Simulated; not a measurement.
# An interface of SiNi on Si, part 3 of 4

Aim: for Si, relax bulk SiNi, strain SiNi to the base's plane, then build the interface, and read its line-up and energy.

DFT LDA, scalar-relativistic, plane waves, PAW. Earlier steps stand in the parts before.

**5. SiNi strained to the base's plane**

The (010) plane of SiNi is fitted to the (100) plane of Si, a strain of +7.1 % along x and -1.4 % along y; the third vector and the atoms relax.

input.yaml

```yaml
crystal:
  lattice:
    - [5.4019422754, 0.0, 0.0]
    - [0.0, 5.4019422754, 0.0]
    - [0.0, 0.0, 3.2265952524]
  atoms:
    - { symbol: Si, position: [0.820324287, 0.413178131, 0.75] }
    - { symbol: Si, position: [0.179675713, 0.586821869, 0.25] }
    - { symbol: Si, position: [0.320324287, 0.086821869, 0.75] }
    - { symbol: Si, position: [0.679675713, 0.913178131, 0.25] }
    - { symbol: Ni, position: [0.5091402983, 0.3121361165, 0.25] }
    - { symbol: Ni, position: [0.4908597017, 0.6878638835, 0.75] }
    - { symbol: Ni, position: [0.0091402983, 0.1878638835, 0.25] }
    - { symbol: Ni, position: [0.9908597017, 0.8121361165, 0.75] }
basis:
  ecutwfc: 420
kpoints:
  mp_grid: { grid: [7, 7, 11] }
hamiltonian:
  xc: lda
scf:
  occupations: { method: gaussian, width: 0.1 }
output:
  forces: true
  stress: true
  eigenvalues: true
relax:
  adjacent_minimum: "off"
  f_tol: 0.01
  max_steps: 50
  cell: { fix: [a, b, gamma], stress_tol: 0.1 }
```

Launch:

```bash
$ dft run input.yaml --threads 8 --pin off --max-ram 20480MiB --backend cpu --events-out ev --progress --plain --runs-dir out
```

The program printed:

```text
Warning: RAYON_NUM_THREADS=8 ignored (pool sized by the plan → 8); use --threads N
[... 7 set-up lines as earlier in the session ...]
Crystal: 8 atoms, lattice volume = 94.155 Å³
Basis set: ecut = 420 eV, 1831 PW (Γ)
Bands: 53, of which v1, the nominal top of the filled ones, is band 44 counted from 1 (43 counted from 0)
[... 1 set-up line as earlier in the session ...]
Space group: Pnma (ITA 62), of the structure as read, at distance tolerance 4.5e-5 Å
k-points: 96 of 539
[... 10 set-up lines as earlier in the session ...]
SCF iter   1: F=—  HF=-25532.779589 eV  |F-HF|=—  |Δ(HF+E_count)|=         —  Δρ=1.07e-2  dr2=3.92e-2  ethr=1.77e-3  ⟨swp⟩=7.0  Hψ=19912  notcnv=0  defer=15
preconditioner: auto → Kerker (q_TF=auto, 2.698 Å⁻¹)  [metal: Δε(μ)=0.023 eV  Ē_g=7.209 eV  σ=0.100 eV  W_gap=0.13  n_scr=38 (ndim 8)  ℏωp=28.6 eV  f_vac=0.000  D(μ)=2.43/eV (n_scr^D=10)]
SCF iter   2: F=—  HF=-25532.769227 eV  |F-HF|=—  |Δ(HF+E_count)|=   1.04e-2  Δρ=3.52e-3  dr2=6.51e-3  ethr=4.46e-5  ⟨swp⟩=2.0  Hψ=10614  notcnv=0  defer=166
SCF iter   3: F=—  HF=-25532.767860 eV  |F-HF|=—  |Δ(HF+E_count)|=   1.37e-3  Δρ=1.53e-3  dr2=1.96e-3  ethr=7.39e-6  ⟨swp⟩=1.0  Hψ=4834  notcnv=0  defer=166
SCF iter   4: F=—  HF=-25532.767314 eV  |F-HF|=—  |Δ(HF+E_count)|=   5.46e-4  Δρ=1.99e-4  dr2=4.79e-5  ethr=2.23e-6  ⟨swp⟩=2.4  Hψ=7392  notcnv=0  defer=166
SCF iter   5: F=—  HF=-25532.767303 eV  |F-HF|=—  |Δ(HF+E_count)|=   1.14e-5  Δρ=5.14e-5  dr2=2.28e-6  ethr=5.44e-8  ⟨swp⟩=2.4  Hψ=7366  notcnv=0  defer=166
SCF iter   6: F=-25532.767303 eV  HF=-25532.767303 eV  |F-HF|=1.84e-8  |Δ(HF+E_count)|=   3.29e-7  Δρ=8.48e-6  dr2=5.43e-8  ethr=1.14e-10  ⟨swp⟩=8.5  Hψ=23293  notcnv=0
SCF 1 converged in 6 iterations: F = -25532.767303 eV  dr2 = 5.43e-8
relax step   1: F+E_penalty+E_count = -25532.76730251 eV  Δ(F+E_penalty+E_count) = +0.000e0 eV  max|allowed force component| = 3.170e-1 eV/Å  Δτ_max = 0.0000 Å  P = -4.121 GPa  Ω = 94.155 Å³  fix = [a, b, gamma]  reactions: a -11.470, b +0.018 GPa  (6 SCF iters, dr2 threshold 1.00e-7 eV, accepted)
Crystal: 8 atoms, lattice volume = 93.661 Å³
[... 2 set-up lines as earlier in the session ...]
iter 1 solved again at ethr=2.99e-6 eV; its pass at ethr=3.10e-3 eV (dr2=2.63e-3 eV) is discarded
SCF iter   1: F=—  HF=-25532.794033 eV  |F-HF|=—  |Δ(HF+E_count)|=         —  Δρ=1.52e-3  dr2=2.56e-3  ethr=2.99e-6  ⟨swp⟩=2.0  Hψ=21719  notcnv=0
preconditioner: auto → Kerker (q_TF=auto, 2.700 Å⁻¹)  [metal: Δε(μ)=0.011 eV  Ē_g=7.248 eV  σ=0.100 eV  W_gap=0.06  n_scr=38 (ndim 8)  ℏωp=28.7 eV  f_vac=0.000  D(μ)=2.43/eV (n_scr^D=10)]
SCF iter   2: F=—  HF=-25532.793507 eV  |F-HF|=—  |Δ(HF+E_count)|=   5.25e-4  Δρ=8.64e-4  dr2=1.06e-3  ethr=2.90e-6  ⟨swp⟩=1.0  Hψ=5088  notcnv=0
SCF iter   3: F=—  HF=-25532.793167 eV  |F-HF|=—  |Δ(HF+E_count)|=   3.40e-4  Δρ=2.32e-4  dr2=4.05e-5  ethr=1.20e-6  ⟨swp⟩=2.0  Hψ=7502  notcnv=0
SCF iter   4: F=—  HF=-25532.793138 eV  |F-HF|=—  |Δ(HF+E_count)|=   2.95e-5  Δρ=9.19e-5  dr2=7.74e-6  ethr=4.61e-8  ⟨swp⟩=2.0  Hψ=7562  notcnv=0
iter 5 did not close the SCF: its close was put off for the readings that it lacked (scf_convergence_deferred on its scf_iter line)
SCF iter   5: F=-25532.793136 eV  HF=-25532.793136 eV  |F-HF|=1.81e-7  |Δ(HF+E_count)|=   1.41e-6  Δρ=2.02e-5  dr2=3.63e-7  ethr=8.80e-9  ⟨swp⟩=2.2  Hψ=7866  notcnv=0
SCF iter   6: F=-25532.793136 eV  HF=-25532.793136 eV  |F-HF|=8.83e-9  |Δ(HF+E_count)|=   8.06e-8  Δρ=4.98e-6  dr2=2.09e-8  ethr=4.12e-10  ⟨swp⟩=2.8  Hψ=19421  notcnv=0
SCF 2 converged in 6 iterations: F = -25532.793136 eV  dr2 = 2.09e-8
relax step   2: F+E_penalty+E_count = -25532.79313605 eV  Δ(F+E_penalty+E_count) = -2.583e-2 eV  max|allowed force component| = 2.192e-1 eV/Å  Δτ_max = 0.0128 Å  P = -3.195 GPa  Ω = 93.661 Å³  energy of the carried Pulay correction = +2.881e-4 eV  fix = [a, b, gamma]  reactions: a -10.169, b +1.205 GPa  (6 SCF iters, dr2 threshold 8.00e-7 eV, accepted)
Crystal: 8 atoms, lattice volume = 92.515 Å³
Basis set: ecut = 420 eV, 1799 PW (Γ)
iter 1 solved again at ethr=1.23e-5 eV; its pass at ethr=3.10e-3 eV (dr2=1.08e-2 eV) is discarded
SCF iter   1: F=—  HF=-25532.819063 eV  |F-HF|=—  |Δ(HF+E_count)|=         —  Δρ=3.31e-3  dr2=1.09e-2  ethr=1.23e-5  ⟨swp⟩=2.0  Hψ=24603  notcnv=0
preconditioner: auto → Kerker (q_TF=auto, 2.706 Å⁻¹)  [metal: Δε(μ)=0.012 eV  Ē_g=7.338 eV  σ=0.100 eV  W_gap=0.07  n_scr=38 (ndim 8)  ℏωp=28.9 eV  f_vac=0.000  D(μ)=2.19/eV (n_scr^D=10)]
SCF iter   2: F=—  HF=-25532.816687 eV  |F-HF|=—  |Δ(HF+E_count)|=   2.38e-3  Δρ=1.88e-3  dr2=4.54e-3  ethr=1.23e-5  ⟨swp⟩=1.0  Hψ=5088  notcnv=0
SCF iter   3: F=—  HF=-25532.815241 eV  |F-HF|=—  |Δ(HF+E_count)|=   1.45e-3  Δρ=4.21e-4  dr2=1.27e-4  ethr=5.16e-6  ⟨swp⟩=2.1  Hψ=7531  notcnv=0
SCF iter   4: F=—  HF=-25532.815190 eV  |F-HF|=—  |Δ(HF+E_count)|=   5.04e-5  Δρ=2.07e-4  dr2=3.67e-5  ethr=1.45e-7  ⟨swp⟩=2.2  Hψ=9017  notcnv=0
SCF iter   5: F=—  HF=-25532.815185 eV  |F-HF|=—  |Δ(HF+E_count)|=   5.83e-6  Δρ=4.59e-5  dr2=2.47e-6  ethr=4.17e-8  ⟨swp⟩=1.0  Hψ=5090  notcnv=0
SCF iter   6: F=-25532.815184 eV  HF=-25532.815184 eV  |F-HF|=5.55e-8  |Δ(HF+E_count)|=   4.24e-7  Δρ=1.37e-5  dr2=1.43e-7  ethr=9.09e-10  ⟨swp⟩=6.3  Hψ=22436  notcnv=0
SCF 3 converged in 6 iterations: F = -25532.815184 eV  dr2 = 1.43e-7
relax step   3: F+E_penalty+E_count = -25532.81518417 eV  Δ(F+E_penalty+E_count) = -2.205e-2 eV  max|allowed force component| = 2.696e-2 eV/Å  Δτ_max = 0.0324 Å  P = -0.773 GPa  Ω = 92.515 Å³  energy of the carried Pulay correction = +9.615e-4 eV  fix = [a, b, gamma]  reactions: a -6.899, b +4.427 GPa  (6 SCF iters, dr2 threshold 8.00e-7 eV, accepted)
Crystal: 8 atoms, lattice volume = 92.657 Å³
Basis set: ecut = 420 eV, 1807 PW (Γ)
iter 1 solved again at ethr=4.68e-7 eV; its pass at ethr=3.10e-3 eV (dr2=4.11e-4 eV) is discarded
SCF iter   1: F=—  HF=-25532.815608 eV  |F-HF|=—  |Δ(HF+E_count)|=         —  Δρ=8.02e-4  dr2=3.72e-4  ethr=4.68e-7  ⟨swp⟩=2.0  Hψ=21716  notcnv=0
preconditioner: auto → Kerker (q_TF=auto, 2.705 Å⁻¹)  [metal: Δε(μ)=0.009 eV  Ē_g=7.319 eV  σ=0.100 eV  W_gap=0.05  n_scr=38 (ndim 8)  ℏωp=28.9 eV  f_vac=0.000  D(μ)=2.23/eV (n_scr^D=10)]
SCF iter   2: F=—  HF=-25532.815540 eV  |F-HF|=—  |Δ(HF+E_count)|=   6.82e-5  Δρ=4.37e-4  dr2=1.34e-4  ethr=4.23e-7  ⟨swp⟩=1.0  Hψ=5088  notcnv=0
SCF iter   3: F=—  HF=-25532.815499 eV  |F-HF|=—  |Δ(HF+E_count)|=   4.14e-5  Δρ=8.25e-5  dr2=4.50e-6  ethr=1.52e-7  ⟨swp⟩=2.2  Hψ=7659  notcnv=0
SCF iter   4: F=—  HF=-25532.815485 eV  |F-HF|=—  |Δ(HF+E_count)|=   1.41e-5  Δρ=3.87e-5  dr2=1.02e-6  ethr=5.11e-9  ⟨swp⟩=2.6  Hψ=8927  notcnv=0
iter 5 did not close the SCF: its close was put off for the readings that it lacked (scf_convergence_deferred on its scf_iter line)
SCF iter   5: F=-25532.815484 eV  HF=-25532.815484 eV  |F-HF|=4.04e-8  |Δ(HF+E_count)|=   1.30e-7  Δρ=7.25e-6  dr2=5.61e-8  ethr=1.16e-9  ⟨swp⟩=1.0  Hψ=5090  notcnv=0
SCF iter   6: F=-25532.815484 eV  HF=-25532.815484 eV  |F-HF|=1.79e-9  |Δ(HF+E_count)|=   1.21e-8  Δρ=2.23e-6  dr2=4.43e-9  ethr=6.37e-11  ⟨swp⟩=2.9  Hψ=20443  notcnv=0
SCF 4 converged in 6 iterations: F = -25532.815484 eV  dr2 = 4.43e-9
relax step   4: F+E_penalty+E_count = -25532.81548448 eV  Δ(F+E_penalty+E_count) = -3.003e-4 eV  max|allowed force component| = 1.747e-2 eV/Å  Δτ_max = 0.0050 Å  P = -1.161 GPa  Ω = 92.657 Å³  energy of the carried Pulay correction = +8.772e-4 eV  fix = [a, b, gamma]  reactions: a -7.365, b +3.952 GPa  (6 SCF iters, dr2 threshold 5.98e-8 eV, accepted)
Crystal: 8 atoms, lattice volume = 92.641 Å³
iter 1 solved again at ethr=8.60e-8 eV; its pass at ethr=3.10e-3 eV (dr2=7.57e-5 eV) is discarded
SCF iter   1: F=—  HF=-25532.815616 eV  |F-HF|=—  |Δ(HF+E_count)|=         —  Δρ=3.65e-4  dr2=7.19e-5  ethr=8.60e-8  ⟨swp⟩=2.8  Hψ=21508  notcnv=0
preconditioner: auto → Kerker (q_TF=auto, 2.705 Å⁻¹)  [metal: Δε(μ)=0.008 eV  Ē_g=7.321 eV  σ=0.100 eV  W_gap=0.04  n_scr=38 (ndim 8)  ℏωp=28.9 eV  f_vac=0.000  D(μ)=2.22/eV (n_scr^D=10)]
SCF iter   2: F=—  HF=-25532.815602 eV  |F-HF|=—  |Δ(HF+E_count)|=   1.34e-5  Δρ=1.98e-4  dr2=2.49e-5  ethr=8.17e-8  ⟨swp⟩=1.0  Hψ=5088  notcnv=0
SCF iter   3: F=—  HF=-25532.815594 eV  |F-HF|=—  |Δ(HF+E_count)|=   7.94e-6  Δρ=3.78e-5  dr2=9.06e-7  ethr=2.82e-8  ⟨swp⟩=2.1  Hψ=7710  notcnv=0
SCF iter   4: F=—  HF=-25532.815590 eV  |F-HF|=—  |Δ(HF+E_count)|=   4.18e-6  Δρ=1.43e-5  dr2=8.57e-8  ethr=1.03e-9  ⟨swp⟩=2.4  Hψ=9506  notcnv=0
iter 5 did not close the SCF: its close was put off for the readings that it lacked (scf_convergence_deferred on its scf_iter line)
SCF iter   5: F=-25532.815590 eV  HF=-25532.815590 eV  |F-HF|=1.65e-9  |Δ(HF+E_count)|=   7.80e-9  Δρ=2.23e-6  dr2=3.36e-9  ethr=9.74e-11  ⟨swp⟩=1.5  Hψ=6576  notcnv=0
SCF iter   6: F=-25532.815590 eV  HF=-25532.815590 eV  |F-HF|=1.42e-10  |Δ(HF+E_count)|=  4.55e-10  Δρ=7.58e-7  dr2=4.14e-10  ethr=3.81e-12  ⟨swp⟩=2.6  Hψ=17280  notcnv=0
SCF 5 converged in 6 iterations: F = -25532.815590 eV  dr2 = 4.14e-10
relax step   5: F+E_penalty+E_count = -25532.81559021 eV  Δ(F+E_penalty+E_count) = -1.057e-4 eV  max|allowed force component| = 2.635e-3 eV/Å  Δτ_max = 0.0021 Å  P = -1.090 GPa  Ω = 92.641 Å³  energy of the carried Pulay correction = +8.867e-4 eV  fix = [a, b, gamma]  reactions: a -7.305, b +4.013 GPa  (6 SCF iters, dr2 threshold 1.91e-8 eV, accepted)
Initial wavefunctions: pseudopotential atomic-orbital guess (no wavefunctions were taken with the density)
iter 1 solved again at ethr=5.36e-7 eV; its pass at ethr=3.10e-3 eV (dr2=4.72e-4 eV) is discarded
SCF iter   1: F=—  HF=-25532.814808 eV  |F-HF|=—  |Δ(HF+E_count)|=         —  Δρ=4.31e-5  dr2=3.91e-7  ethr=5.36e-7  ⟨swp⟩=3.0  Hψ=30864  notcnv=0
eigensolver tolerance schedule: the retry pair's looser diagonalisation over-reported the residual by 1206.06 of it (diagonalisation noise at 0.26 of the residual, at the tolerance the schedule requests for it); recorded, not acted on — ethr = c·dr2/N_el stays at c = 1.0e-1
preconditioner: auto → Kerker (q_TF=auto, 2.705 Å⁻¹)  [metal: Δε(μ)=0.007 eV  Ē_g=7.322 eV  σ=0.100 eV  W_gap=0.04  n_scr=38 (ndim 8)  ℏωp=28.9 eV  f_vac=0.000  D(μ)=2.22/eV (n_scr^D=10)]
SCF iter   2: F=—  HF=-25532.814807 eV  |F-HF|=—  |Δ(HF+E_count)|=   8.20e-7  Δρ=3.39e-5  dr2=4.01e-7  ethr=4.44e-10  ⟨swp⟩=2.4  Hψ=9475  notcnv=0
SCF iter   3: F=—  HF=-25532.814807 eV  |F-HF|=—  |Δ(HF+E_count)|=   3.75e-8  Δρ=1.00e-5  dr2=4.31e-8  ethr=4.44e-10  ⟨swp⟩=2.3  Hψ=6648  notcnv=0
SCF iter   4: F=—  HF=-25532.814807 eV  |F-HF|=—  |Δ(HF+E_count)|=   7.23e-9  Δρ=7.09e-7  dr2=1.98e-10  ethr=4.90e-11  ⟨swp⟩=2.1  Hψ=7367  notcnv=0
iter 5 did not close the SCF: its close was put off for the readings that it lacked (scf_convergence_deferred on its scf_iter line)
SCF iter   5: F=-25532.814807 eV  HF=-25532.814807 eV  |F-HF|=4.73e-11  |Δ(HF+E_count)|=   2.11e-9  Δρ=4.03e-7  dr2=1.08e-10  ethr=1.00e-12  ⟨swp⟩=2.0  Hψ=9323  notcnv=0
SCF iter   6: F=-25532.814807 eV  HF=-25532.814807 eV  |F-HF|=3.64e-12  |Δ(HF+E_count)|=    0.00e0  Δρ=7.29e-8  dr2=4.63e-12  ethr=1.00e-12  ⟨swp⟩=2.3  Hψ=15237  notcnv=0
SCF 6 converged in 6 iterations: F = -25532.814807 eV  dr2 = 4.63e-12
relax step   6: F+E_penalty+E_count = -25532.81480704 eV  Δ(F+E_penalty+E_count) = +7.832e-4 eV  max|allowed force component| = 2.761e-3 eV/Å  Δτ_max = 0.0000 Å  P = -1.099 GPa  Ω = 92.641 Å³  fix = [a, b, gamma]  reactions: a -7.309, b +4.010 GPa  stress off target by 1.37e-3 GPa on what of the cell is left free  SCF on the basis re-selected at this cell (its energy is not comparable with the rows above)  (6 SCF iters)
basis re-selected at this cell: Δ(F+E_penalty+E_count) = +7.832e-4 eV, ΔP = -0.009 GPa vs the last step (what re-selecting the basis moved, of the pressure what is left beyond the Pulay correction that the steps carried, after the strain that the cell walked since its last selection, with what the two solves' SCF thresholds leave and, on support functions, any second-order correction that the steps lacked; it is no measure of the basis error at this ecutwfc). This SCF's stress stands 1.37e-3 GPa from its target on what of the cell is left free (relax.cell.stress_tol is 1.00e-1 GPa) and its largest allowed force component is 2.76e-3 eV/Å (relax.f_tol is 1.00e-2 eV/Å): within both
SCF converged after 6 iterations
Free energy (F): -25532.814807 eV
Harris-Foulkes:  -25532.814807 eV  (|F-HF|=3.64e-12)
Internal energy: -25532.803715 eV  (E = F + TS)
E sigma→0 (E₀):  -25532.809261 eV
Entropy (-TS):   -0.011092 eV (-1.387 meV/atom)
Fermi energy:    15.302296 eV
--- Per-component energies (eV) ---
  E_band       = -1251.174504
  E_kinetic    = 1322.736767
  E_local      = -17638.356882  (includes V_loc(G=0)·N_el)
  E_nonlocal   = 2654.707234
  E_hartree    = 7583.715348
  E_xc         = -570.994377
  E_vxc        = -644.132633  (∫ρ·V_xc dr)
  E_paw        = -8196.334956  (= ΣΔE_a)
  E_vpaw       = -2113.561712  (= ΣTr[D̂ρ^β])
  E_aug_tail   = 0.001719  (compensation charges beyond the density's cutoff)
  E_ewald      = -10690.352372
  E_core_change = 2.073805  (= ΣΔE_core)
  E_smearing   = -0.011092  (= −TS)
  E_closure    = -0.000000  (closes the sum)
  Σ components = -25532.814807   (vs F -25532.814807, Δ=0.00e0)
--- Forces (eV/Å), atoms counted from 1 ---
  atom   1  Si     0.00001731     0.00076055     0.00000000
  atom   2  Si    -0.00001731    -0.00076055     0.00000000
  atom   3  Si     0.00001731    -0.00076055     0.00000000
  atom   4  Si    -0.00001731     0.00076055     0.00000000
  atom   5  Ni    -0.00077024     0.00276100     0.00000000
  atom   6  Ni     0.00077024    -0.00276100     0.00000000
  atom   7  Ni    -0.00077024    -0.00276100     0.00000000
  atom   8  Ni     0.00077024     0.00276100     0.00000000
  max |Σ_I F_I| component: 8.67e-19 eV/Å
--- Stress (GPa, compression-positive) ---
       -7.309468       0.000000       0.000000
        0.000000       4.010236       0.000000
        0.000000       0.000000       0.001371
  P = ⅓ Tr σ = -1.0993 GPa (-10.993 kbar)
--- Band table (eV; the first three rows and the last of 96) ---
  k-point 0: bands = ["-87.9210", "-87.9185", "-87.9125", "-87.9102", "-48.8193", "-48.8178", "-48.7921", "-48.7817", "-48.7657", "-48.7645", "-48.7576", "-48.7499", "-48.7183", "-48.7154", "-48.6881", "-48.6851", "1.9103", "5.3842", "6.5789", "6.8500", "8.2643", "8.8092", "10.5290", "10.8377", "10.9655", "11.2515", "11.2575", "11.3322", "11.4263", "11.7432", "12.1290", "12.1834", "12.2987", "12.5106", "12.6143", "12.9038", "12.9866", "13.1372", "13.1677", "13.2399", "13.3766", "13.7259", "14.1077", "15.0843", "15.4024", "16.3200", "19.3837", "20.0188", "20.3111", "20.8785", "20.9279", "20.9791", "21.5865"]
  k-point 1: bands = ["-87.9208", "-87.9183", "-87.9127", "-87.9103", "-48.8185", "-48.8170", "-48.7919", "-48.7819", "-48.7675", "-48.7664", "-48.7576", "-48.7500", "-48.7173", "-48.7144", "-48.6889", "-48.6859", "2.0310", "5.4821", "6.6489", "6.9550", "8.3737", "8.8620", "10.6024", "10.6748", "11.0088", "11.0649", "11.1846", "11.4546", "11.4832", "11.7213", "12.0065", "12.1513", "12.3442", "12.5036", "12.6510", "12.8170", "12.8888", "12.9849", "13.1025", "13.2811", "13.7076", "13.7815", "14.1443", "14.5565", "15.4314", "16.4039", "18.2753", "19.4345", "19.9587", "20.3418", "21.2160", "21.3907", "21.5174"]
  k-point 2: bands = ["-87.9202", "-87.9178", "-87.9131", "-87.9108", "-48.8162", "-48.8148", "-48.7914", "-48.7822", "-48.7724", "-48.7714", "-48.7574", "-48.7505", "-48.7148", "-48.7119", "-48.6911", "-48.6881", "2.3909", "5.7710", "6.8510", "7.2490", "8.6840", "8.9846", "10.4046", "10.4612", "10.7278", "11.0492", "11.0776", "11.5329", "11.6677", "11.7104", "11.8039", "12.0883", "12.3443", "12.5006", "12.5618", "12.6653", "12.7572", "12.9446", "13.0166", "13.3253", "13.8459", "13.9204", "14.1034", "14.2399", "15.4873", "16.5464", "16.8595", "18.1010", "18.4526", "19.8368", "20.5443", "20.9352", "21.4962"]
  k-point 95: bands = ["-87.9160", "-87.9159", "-87.9147", "-87.9146", "-48.8020", "-48.8019", "-48.7956", "-48.7955", "-48.7726", "-48.7723", "-48.7657", "-48.7654", "-48.7037", "-48.7036", "-48.7002", "-48.7000", "6.1073", "6.2991", "6.9022", "6.9676", "8.2981", "8.4023", "8.9901", "9.0980", "11.3024", "11.3550", "11.4648", "11.4959", "11.5621", "11.6316", "11.6924", "11.7721", "12.3322", "12.4092", "12.4336", "12.5224", "12.9297", "12.9624", "13.0320", "13.0700", "13.4493", "13.4505", "13.5605", "13.5669", "17.1225", "17.6720", "17.8620", "17.9774", "18.6171", "18.8123", "18.9375", "19.3432", "20.3640"]
--- Relaxed structure (5 steps of the walk, 5 accepted, 1 SCFs on fresh bases) ---
  F+E_penalty+E_count = -25532.81480704 eV   max|allowed force component| = 2.761e-3 eV/Å   (the final SCF, on the basis selected at the relaxed cell)
  cell:  # Å, volume = 92.6414 Å³
    - [5.4019422754, 0.0, 0.0]
    - [0.0, 5.4019422754, 0.0]
    - [0.0, 0.0, 3.174717244533866]
  atoms:
    - { symbol: Si, position: [0.8182115544912277, 0.4206070460787247, 0.75] }
    - { symbol: Si, position: [0.18178844550877227, 0.5793929539212752, 0.24999999999999997] }
    - { symbol: Si, position: [0.3182115544912276, 0.07939295392127518, 0.75] }
    - { symbol: Si, position: [0.6817884455087723, 0.9206070460787248, 0.24999999999999997] }
    - { symbol: Ni, position: [0.5074152270033075, 0.31507793618944174, 0.24999999999999997] }
    - { symbol: Ni, position: [0.49258477299669223, 0.6849220638105583, 0.75] }
    - { symbol: Ni, position: [0.00741522700330777, 0.18492206381055817, 0.24999999999999997] }
    - { symbol: Ni, position: [0.9925847729966921, 0.8150779361894417, 0.75] }
```

Run time: 25 s. Hardware: 8 threads of Intel Xeon Platinum 8259CL at 2.50GHz (Skylake/Cascade Lake), shared host; peak memory 0.87 GiB.

The steps of the relaxation:

```csv
step,energy from step 1 (eV/cell),largest force component (eV/Å),pressure (GPa),volume (Å³)
1,0.0000,0.3170,-4.12,94.16
2,-0.0258,0.2192,-3.19,93.66
3,-0.0479,0.0270,-0.77,92.51
4,-0.0482,0.0175,-1.16,92.66
5,-0.0483,0.0026,-1.09,92.64
6,-0.0475,0.0028,-1.10,92.64
```

Step 1 is the start. Step 6 repeats the geometry before it on a plane-wave basis chosen anew for that cell, so its energy need not be comparable with the rows above.

|  | before | after | change |
| --- | --- | --- | --- |
| a (Å) | 5.402 | 5.402 | 0.0 % |
| b (Å) | 5.402 | 5.402 | 0.0 % |
| c (Å) | 3.227 | 3.175 | -1.6 % |
| volume (Å³/atom) | 11.77 | 11.58 | -1.6 % |
| shortest distance (Å) | 2.264 | 2.266 | +0.1 % |
| space group (0.01 Å) | Pnma | Pnma | same |

The run keeps the 8 symmetry operations of the start, so it could not have lowered the symmetry.

The pressure that remains comes from the held plane.

**6. Single point of the strained film**

input.yaml

```yaml
crystal:
  lattice:
    - [5.4019422754, 0.0, 0.0]
    - [0.0, 5.4019422754, 0.0]
    - [0.0, 0.0, 3.1747172445]
  atoms:
    - { symbol: Si, position: [0.8182115545, 0.4206070461, 0.75] }
    - { symbol: Si, position: [0.1817884455, 0.5793929539, 0.25] }
    - { symbol: Si, position: [0.3182115545, 0.0793929539, 0.75] }
    - { symbol: Si, position: [0.6817884455, 0.9206070461, 0.25] }
    - { symbol: Ni, position: [0.507415227, 0.3150779362, 0.25] }
    - { symbol: Ni, position: [0.492584773, 0.6849220638, 0.75] }
    - { symbol: Ni, position: [0.007415227, 0.1849220638, 0.25] }
    - { symbol: Ni, position: [0.992584773, 0.8150779362, 0.75] }
basis:
  ecutwfc: 420
kpoints:
  mp_grid: { grid: [7, 7, 11] }
hamiltonian:
  xc: lda
scf:
  occupations: { method: gaussian, width: 0.1 }
output:
  forces: true
  stress: true
  eigenvalues: true
```

Launch:

```bash
$ dft run input.yaml --threads 8 --pin off --max-ram 20480MiB --backend cpu --events-out ev --progress --plain --runs-dir out
```

The program printed (excerpt; [...] marks lines left out):

```text
Warning: RAYON_NUM_THREADS=8 ignored (pool sized by the plan → 8); use --threads N
[...]
[... 4 set-up lines as earlier in the session ...]
[...]
Crystal: 8 atoms, lattice volume = 92.641 Å³
Basis set: ecut = 420 eV, 1807 PW (Γ)
[...]
  atom   5  Ni    -0.00078138     0.00279579     0.00000000
  atom   6  Ni     0.00078138    -0.00279579     0.00000000
  atom   7  Ni    -0.00078138    -0.00279579     0.00000000
  atom   8  Ni     0.00078138     0.00279579     0.00000000
[...]
--- Stress (GPa, compression-positive) ---
       -7.309110       0.000000       0.000000
        0.000000       4.010419       0.000000
        0.000000       0.000000       0.001649
  P = ⅓ Tr σ = -1.0990 GPa (-10.990 kbar)
--- Band table (eV; the first three rows and the last of 96) ---
[...]
```

Wall time 7.8 s (8 threads of Intel Xeon Platinum 8259CL at 2.50GHz (Skylake/Cascade Lake), shared host); peak memory 0.81 GiB.

[end of part 3 of 4]
